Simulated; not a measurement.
# Ta4W: properties of a relaxed candidate, part 3 of 3

Aim: for this structure of Ta4W, see whether it has a gap, which orbitals make up the states near it and how charge is shared, tighten the relaxation and compute its phonons.

DFT PBE, scalar-relativistic, plane waves, PAW. The steps go on from the part before.

## Step 4: Zone-centre modes

input.yaml reads:

```yaml
crystal:
  lattice:
    - [2.3248229633, 1.3422371637, 4.7533817498]
    - [-2.3248229633, 1.3422371637, 4.7533817498]
    - [0.0, -2.6844743274, 4.7533817498]
  atoms:
    - { symbol: Ta, position: [0.8976351231, 0.8976351231, 0.8976351231] }
    - { symbol: Ta, position: [0.1023648769, 0.1023648769, 0.1023648769] }
    - { symbol: Ta, position: [0.6958513725, 0.6958513725, 0.6958513725] }
    - { symbol: Ta, position: [0.3041486275, 0.3041486275, 0.3041486275] }
    - { symbol: W, position: [0.5, 0.5, 0.5] }
basis:
  ecutwfc: 420
kpoints:
  mp_grid: { grid: [12, 12, 12] }
hamiltonian:
  xc: pbe
scf:
  occupations: { method: fermi_dirac, width: 0.15 }
output:
  eigenvalues: true
phonons:
  method: dfpt
  eigenvectors: true
```

Launch:

```sh
$ dft run input.yaml --threads 1 --pin off --max-ram 2560MiB --backend cpu --events-out ev --progress --plain --runs-dir out
```

Standard output:

```text
Warning: RAYON_NUM_THREADS=1 ignored (pool sized by the plan → 1); use --threads N
band count auto-derived: 41 (N_el = 66.0; filled up to band 33; 40 by the electrons, moments and atoms)
Engine: dft, x86_64-unknown-linux-gnu
Pseudopotentials: kind: paw
Pseudopotential: Ta, paw, valence charge 13, recommended cutoff 420 eV (normal), Ta.paw
Pseudopotential: W, paw, valence charge 14, recommended cutoff 420 eV (normal), W.paw
Functional definition: PBE
  parameter kappa = 0.804
  parameter beta = 0.06672455060314922
  exchange = pbe_x(kappa = kappa, mu = beta*pi^2/3)
  correlation = pbe_c(beta = beta)
Crystal: 5 atoms, lattice volume = 88.997 Å³
Basis set: ecut = 420 eV, 1737 PW (Γ), exchange–correlation on 80×80×80 points (8 copies of the dense FFT grid, shifted against one another)
Bands: 41, of which v1, the nominal top of the filled ones, is band 33 counted from 1 (32 counted from 0)
Symmetry: 12 space group operations
k-points: 476 of 1728 (irreducible under 2 space group operations, time reversal used)
Non-local potential: Ta, projectors of the file, l = 0: 3, l = 1: 2, l = 2: 2, l = 3: 1
Non-local potential: W, projectors of the file, l = 0: 3, l = 1: 2, l = 2: 2, l = 3: 1
PAW form: soft (Blöchl's): semilocal exchange-correlation on the pseudo side does not see the compensation charge
PAW one-centre angular grid: Ta, 590 points (default); XC on 64 Gauss nodes
PAW one-centre angular grid: W, 590 points (default); XC on 64 Gauss nodes
Initial density: superposition of atomic densities (neutral atoms: chi_scale 0, normalization atom), corrected by the library's trained network
Initial wavefunctions: pseudopotential atomic-orbital guess
Functional: x = pbe(κ = 0.804, μ = 0.2195149727645171), c = pbe(β = 0.06672455060314922)
SCF iter   1: F=—  HF=-50114.246723 eV  |F-HF|=—  |Δ(HF+E_count)|=         —  Δρ=4.56e-3  dr2=3.79e-2  ethr=1.77e-3  ⟨swp⟩=4.3  Hψ=73624  notcnv=0
preconditioner: auto → Kerker (q_TF=auto, 2.596 Å⁻¹)  [metal: Δε(μ)=0.002 eV  Ē_g=4.619 eV  σ=0.150 eV  W_gap=0.00  n_scr=20 (ndim 8)  ℏωp=20.1 eV  f_vac=0.000  D(μ)=5.20/eV (n_scr^D=58)]
SCF iter   2: F=—  HF=-50114.243147 eV  |F-HF|=—  |Δ(HF+E_count)|=   3.58e-3  Δρ=2.47e-3  dr2=1.05e-2  ethr=5.74e-5  ⟨swp⟩=1.0  Hψ=23324  notcnv=0
SCF iter   3: F=—  HF=-50114.241906 eV  |F-HF|=—  |Δ(HF+E_count)|=   1.24e-3  Δρ=2.78e-4  dr2=6.11e-5  ethr=1.58e-5  ⟨swp⟩=2.0  Hψ=22335  notcnv=0
SCF iter   4: F=—  HF=-50114.241904 eV  |F-HF|=—  |Δ(HF+E_count)|=   2.33e-6  Δρ=4.47e-5  dr2=1.63e-6  ethr=9.25e-8  ⟨swp⟩=2.0  Hψ=26123  notcnv=0
SCF iter   5: F=—  HF=-50114.241903 eV  |F-HF|=—  |Δ(HF+E_count)|=   6.73e-7  Δρ=6.88e-6  dr2=3.75e-8  ethr=2.48e-9  ⟨swp⟩=2.5  Hψ=31780  notcnv=0
SCF iter   6: F=—  HF=-50114.241903 eV  |F-HF|=—  |Δ(HF+E_count)|=   4.60e-9  Δρ=1.44e-6  dr2=1.80e-9  ethr=5.69e-11  ⟨swp⟩=2.4  Hψ=31386  notcnv=0
SCF iter   7: F=—  HF=-50114.241903 eV  |F-HF|=—  |Δ(HF+E_count)|=  9.46e-11  Δρ=2.05e-7  dr2=3.69e-11  ethr=2.73e-12  ⟨swp⟩=2.1  Hψ=28622  notcnv=0
SCF iter   8: F=-50114.241903 eV  HF=-50114.241903 eV  |F-HF|=1.46e-11  |Δ(HF+E_count)|=  7.28e-12  Δρ=2.99e-8  dr2=8.29e-13  ethr=1.00e-12  ⟨swp⟩=6.2  Hψ=82721  notcnv=0
SCF 1 converged in 8 iterations: F = -50114.241903 eV  dr2 = 8.29e-13
DFPT response loops at Γ: preconditioner auto → Kerker (q_TF=auto, 2.596 Å⁻¹) (partly filled bands, converged f_vac=0.000); β = 1.00, the filter's whole step (`scf.mixing.beta` (0.50) is not read by the response loops under this deck's `scf.mixing.preconditioner`; to damp them name `kerker` or `kerker_dos`, under which they read `scf.mixing.beta`, and type it under 1.00, their step now; both keys bind the ground state too); Broyden in place of MSR1
the response loops of the zone centre start from zero, take more passes and end by a threshold: the memory limit or budget leaves too little room for the subspace of the ground state's own states beside the solves, or none could be made (phonons.method)
```

It took 45 min on 1 thread of Intel Xeon at 2.50GHz (Skylake/Cascade Lake), shared host.

It was stopped at the time limit.

## Step 5: Results

The summary covers parts 1 to 3.

```
                 quantity                         value
                      gap                  none (metal)
states at the Fermi level          5.74 per eV per cell
            Bader charges  Ta +0.13 to +0.29, W -0.86 e
```

It comes out metallic. Of the projected weight within 0.25 eV of the Fermi level, the largest part is Ta 5d (77 %). Charge transfer between the atoms is moderate (Bader charges up to 0.9 e). These runs have no spin-orbit coupling; with Ta, W it would split and shift bands.
